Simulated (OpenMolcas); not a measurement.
# Ce³⁺ among point charges: CASSCF and CASPT2 levels and susceptibility

How does a field of 12 point charges split the states of Ce³⁺, and what χT follows?

The numbers are computed with OpenMolcas 26.06 (state-averaged CASSCF and CASPT2, spin-orbit coupling by RASSI with atomic mean-field integrals), except any that are marked as measured or tabulated.

## (1) The atom as given

```
Species                           : Ce³⁺ (cerium, Z = 58, 55 electrons)
Basis                             : ANO-RCC-VDZP [7s6p4d2f1g], 68 functions
Scalar Hamiltonian                : DKH2, point nucleus
Inactive shells                   : 1s 2s 2p 3s 3p 3d 4s 4p 4d 5s 5p
Active space                      : 1 electron in 7 orbitals (4f)
Some configurations of this space : 4f
Orbitals                          : optimised for the highest spin of each parity, averaged over all roots
```

The outer shells:

4f
```
4f [↑ ][  ][  ][  ][  ][  ][  ]
```

The ion sits among 12 point charges of -2 e arranged as a cuboctahedron (Oh), 2.66 Å from the ion.

Each step is its own input file, run in one work folder so that later steps find the files of earlier ones. Labels, J, g values, rates, χT and fits are worked out afterwards by a script from the matrices that RASSI stores. The input lists half of the charges; inversion (Group=XYZ) makes the rest.

## (2) One- and two-electron integrals

a.inp

```
&GATEWAY
Coord
1

Ce 0.0 0.0 0.0
Basis=ANO-RCC-VDZP
Group=XYZ
NoMove
AngMom=0.0 0.0 0.0
AMFI
XField
6 Angstrom 0
1.880904 1.880904 0.000000 -2.000000
1.880904 -1.880904 0.000000 -2.000000
0.000000 1.880904 1.880904 -2.000000
0.000000 1.880904 -1.880904 -2.000000
1.880904 0.000000 1.880904 -2.000000
1.880904 0.000000 -1.880904 -2.000000
&SEWARD
```

Run with:

```sh
> OMP_NUM_THREADS=1 MOLCAS_MEM=2252 MOLCAS_PROJECT=a pymolcas a.inp > a.log
```

The log of the run:

```text
Basis set label: CE.ANO-RCC...7S6P4D2F1G.

      Electronic valence basis set:
      ------------------
      Associated Effective Charge  58.000000 au
      Associated Actual Charge     58.000000 au
      Nuclear Model: Point charge

      Shell  nPrim  nBasis  Cartesian Spherical Contaminant
         s      25       7        X
         p      22       6        X
         d      15       4                 X
         f      11       2                 X
         g       4       1                 X
                  Relativistic Douglas-Kroll-Hess integrals:
                    - DKH order of Hamiltonian: 2
                    - DKH order of Properties : 0
                  Atomic mean-field integrals
```

## (3) Reference wave functions, doublets of odd parity, 7 roots

a.inp

```
&RASSCF
FileOrb=start.orb
Symmetry=2
Spin=2
nActEl=1 0 0
Inactive=15 12
Ras2=0 7
CIRoot=7 7 1
SDav=7
CIMx=300
Iter=120 100
PrWF=0.3
OrbListing=Nothing
MaxOrb=0
>>> COPY $Project.JobIph JOB001
```

start.orb holds the contracted functions of the basis, ordered by shell, or the orbitals of the step before.

The log of the run, shortened:

```text
[...]
      Number of active orbitals                  7
[...]
      Spin quantum number                      0.5
[...]
      Active orbitals                            0   7
[...]
      Number of CSFs                             7
      Number of root(s) required                 7
[...]
      Convergence after 10 iterations
[...]
      Natural orbitals and occupation numbers for root  1
      sym 2:  -0.000000  -0.000000   1.000000   0.000000  -0.000000   0.000000  -0.000000
      Natural orbitals and occupation numbers for root  2
      sym 2:   1.000000   0.000000   0.000000  -0.000000   0.000000   0.000000  -0.000000
      Natural orbitals and occupation numbers for root  3
      sym 2:   1.000000   0.000000  -0.000000   0.000000   0.000000   0.000000   0.000000
::    RASSCF root number  1 Total energy:  -8866.37438189
::    RASSCF root number  2 Total energy:  -8866.37438189
::    RASSCF root number  3 Total energy:  -8866.37438189
::    RASSCF root number  4 Total energy:  -8866.37240638
::    RASSCF root number  5 Total energy:  -8866.37219678
::    RASSCF root number  6 Total energy:  -8866.37219678
::    RASSCF root number  7 Total energy:  -8866.37219678
```

## (4) RASSI: spin-orbit coupling between the states

a.inp

```
&RASSI
NrOfJobIphs=1 7
1 2 3 4 5 6 7
IphNames
JOB001
EJob
SpinOrbit
DIPRint=1.0
SOCoupling=1000.0
Subsets=2
Property=9
'ANGMOM' 1 'ANGMOM' 2 'ANGMOM' 3 'MLTPL  1' 1 'MLTPL  1' 2 'MLTPL  1' 3
'AMFI' 1 'AMFI' 2 'AMFI' 3
SOProperty=3
'ANGMOM' 1 'ANGMOM' 2 'ANGMOM' 3
```

Run with:

```sh
> OMP_NUM_THREADS=1 MOLCAS_MEM=2252 MOLCAS_PROJECT=a pymolcas a.inp > a.log
```

The log of the run, shortened:

```text
SPIN-FREE ENERGIES:
  (Shifted by EMIN (a.u.) =      -8866.3743818854)
 SF State       Relative EMIN(au)   Rel lowest level(eV)    D:o, cm**(-1)      L_eff
     1             0.0000000000        0.0000000000              0.0000         3.0
     2             0.0000000000        0.0000000000              0.0000         3.0
     3             0.0000000000        0.0000000000              0.0000         3.0
     4             0.0019755039        0.0537562001            433.5730         3.0
     5             0.0021851047        0.0594597268            479.5750         3.0
     6             0.0021851047        0.0594597268            479.5750         3.0
     7             0.0021851047        0.0594597268            479.5750         3.0
     Dipole printing threshold changed to   1.00000000E+00
Eigenvalues of complex Hamiltonian:
   -----------------------------------
  (Shifted by EMIN (a.u.) =      -8866.3743818854)
 SO State       Relative EMIN(au)   Rel lowest level(eV)    D:o, cm**(-1)     J-value
     1            -0.0056077884        0.0000000011              0.0000         1.4
     2            -0.0056077884        0.0000000011              0.0000         1.4
     3            -0.0056077885        0.0000000000              0.0000         2.5
     4            -0.0056077885        0.0000000000              0.0000         2.5
     5            -0.0042390209        0.0372460633            300.4098         2.0
     6            -0.0042390209        0.0372460633            300.4098         2.0
     7             0.0047004013        0.2805001336           2262.3862         2.8
     8             0.0047004013        0.2805001336           2262.3862         2.8
     9             0.0062359594        0.3222847981           2599.4022         3.1
    10             0.0062359594        0.3222847981           2599.4022         3.1
    11             0.0062359595        0.3222847995           2599.4022         2.5
[...]
```

These steps took 2.2 s in all on 1 thread, shared host.

States without spin-orbit coupling:

```tsv
state	degeneracy	E (cm-1)	free-ion L (%)
2T1	3	0	F (100)
2A2	1	434	F (100)
2T2	3	480	F (100)
```

With spin-orbit coupling:

| E (cm-1) | Degeneracy | Label | 2S+1 | J | abs mJ (%) | g |
| --- | --- | --- | --- | --- | --- | --- |
| 0.0 | 4 | Γ8 | 2 | 2.51 | 1/2 (50) |  |
| 300.4 | 2 | Γ7 | 2 | 2.50 | 3/2 (83) | 1.42 1.42 1.42 |
| 2262 | 2 | Γ6 | 2 | 3.50 | 1/2 (58) | 2.67 2.67 2.67 |
| 2599 | 4 | Γ8 | 2 | 3.49 | 3/2 (37) |  |
| 2726 | 2 | Γ7 | 2 | 3.50 | 5/2 (75) | 3.42 3.42 3.42 |

Principal g values are given for doublets only; a zero marks a field direction without first-order Zeeman splitting.

Powder χT (cm³ K/mol): 0.46 at 2 K, 0.47 at 5 K, 0.48 at 10 K, 0.49 at 20 K, 0.54 at 50 K, 0.61 at 100 K, 0.66 at 150 K, 0.70 at 200 K, 0.73 at 250 K, 0.75 at 300 K.

Stevens parameters of the J = 5/2 multiplet, 300 cm⁻¹ wide (cm⁻¹): B40 = -8.339e-01, B44 = -4.177e+00.

Orbitals of the lowest block (energies include the constant potential of the surroundings):

```tsv
shell	space	energy (hartree)	mean occupation	⟨r²⟩ (bohr²)
1s	inactive	-1488.2691	2.000	0.000786
2s	inactive	-239.1253	2.000	0.0130
2p	inactive	-213.8551	6.000	0.0104
3s	inactive	-50.1391	2.000	0.0879
3p	inactive	-41.8743	6.000	0.0879
3d	inactive	-29.9814	10.000	0.0753
4s	inactive	-7.7566	2.000	0.457
4p	inactive	-4.9455	6.000	0.515
4d	inactive	-0.7416	10.000	0.642
4f	RAS2		1.000	1.33
5s	inactive	2.0614	2.000	2.60
5p	inactive	2.8723	6.000	3.36
```

## (5) CASPT2: IPEA 0.25, imaginary shift 0.1 (closed shells correlated: 5s 5p)

a.inp

```
>>> COPY JOB001 $Project.JobIph
&CASPT2
Multistate=7 1 2 3 4 5 6 7
NoMult
Frozen=14 9
IPEA=0.25
Imaginary=0.1
MaxIter=60
WThr=0.0 0.3 0.05
PrWF=0.5
NoMix
```

The log of the run:

```text
Orbital specifications:
      -----------------------

      Symmetry species                           1   2
                                                ag  au
      Frozen orbitals                           14   9
      Inactive orbitals                          1   3
      Active orbitals                            0   7
      Secondary orbitals                        21  13
      Deleted orbitals                           0   0
      Number of basis functions                 36  32
Type of calculation                        SS-CASPT2
      Fock operator                              state-specific
      IPEA shift                                 0.25
      Real shift                                 0.00
      Imaginary shift                            0.10
      The input orbitals will be transformed to quasi-canonical
Reference energy:       -8866.3743818854
      E2 (Non-variational):      -0.1732389522
      Shift correction:          -0.0001834458
      E2 (Variational):          -0.1734223981
      Total energy:           -8866.5478042834
      Residual norm:              0.0000006317
      Reference weight:           0.94827
      Contributions to the CASPT2 correlation energy
      Active & Virtual Only:         -0.0000000005
      One Inactive Excited:          -0.0266747859
      Two Inactive Excited:          -0.1465641658
Reference energy:       -8866.3743818853
      E2 (Non-variational):      -0.1732924056
      Shift correction:          -0.0001837714
      E2 (Variational):          -0.1734761770
      Total energy:           -8866.5478580624
      Residual norm:              0.0000006338
      Reference weight:           0.94824
      Contributions to the CASPT2 correlation energy
      Active & Virtual Only:         -0.0000000005
      One Inactive Excited:          -0.0267283909
      Two Inactive Excited:          -0.1465640142
::    CASPT2 Root  1     Total energy:  -8866.54780428
::    CASPT2 Root  2     Total energy:  -8866.54785806
::    CASPT2 Root  3     Total energy:  -8866.54776927
::    CASPT2 Root  4     Total energy:  -8866.54451739
::    CASPT2 Root  5     Total energy:  -8866.54493464
::    CASPT2 Root  6     Total energy:  -8866.54501290
::    CASPT2 Root  7     Total energy:  -8866.54498850
```

This run took 1.5 s in all on 1 thread, shared host.

SS-CASPT2: lowest energy less the reference's lowest, -0.1734 hartree; reference weights 0.948 to 0.949.

States without spin-orbit coupling:

```tsv
state	degeneracy	E (cm-1)	free-ion L (%)
2T1	3	0	F (100)
2T2	3	622	F (100)
2A2	1	723	F (100)
```

With spin-orbit coupling:

| E (cm-1) | Degeneracy | Label | 2S+1 | J | abs mJ (%) | g |
| --- | --- | --- | --- | --- | --- | --- |
| 0 | 4 | Γ8 | 2 | 2.51 | 1/2 (50) |  |
| 470 | 2 | Γ7 | 2 | 2.50 | 3/2 (83) | 1.45 1.45 1.45 |
| 2220 | 2 | Γ6 | 2 | 3.50 | 1/2 (58) | 2.67 2.67 2.67 |
| 2670 | 4 | Γ8 | 2 | 3.49 | 3/2 (37) |  |
| 2920 | 2 | Γ7 | 2 | 3.50 | 5/2 (75) | 3.45 3.45 3.45 |

Powder χT (cm³ K/mol): 0.45 at 2 K, 0.45 at 5 K, 0.46 at 10 K, 0.47 at 20 K, 0.50 at 50 K, 0.55 at 100 K, 0.60 at 150 K, 0.64 at 200 K, 0.67 at 250 K, 0.70 at 300 K.

## (6) The methods side by side

A. CASSCF
B. SS-CASPT2, IPEA 0.25, imaginary shift 0.1 (closed shells correlated: 5s 5p)

```tsv
method	ground state	first state of that spin (cm-1)	first gap with spin-orbit (cm-1)	χT at 300 K
A	2T1	2A2 433.6	300.4	0.75
B	2T1	2T2 621.5	467.1	0.70
```

## (7) Results

| quantity | value |
| --- | --- |
| method | SS-CASPT2, IPEA 0.25, imaginary shift 0.1 (closed shells correlated: 5s 5p) |
| spin-free ground state | 2T1, 3-fold in its orbital part |
| first state of the same spin within the active space | 2T2 at 622 cm⁻¹ |
| lowest level | 4-fold Γ8 |
| next level | 467.1 cm⁻¹ |
| χT at 300 K | 0.70 cm³ K/mol |
| effective moment at 300 K | 2.36 μB |

Cost by method:

```tsv
method	time of its own steps	time with the reference
A. CASSCF	2.2 s	2.2 s
B. SS-CASPT2, IPEA 0.25, imaginary shift 0.1, +5s 5p	1.5 s	3.7 s
```

Times are of one thread on a shared host.

In words: The spin-free ground state (2T1) comes to 100 % from free-ion F terms and keeps the highest spin of the shell. CASPT2 does not keep the components of a term degenerate, and the means are used. This is an electrostatic model: the charges have no orbitals.
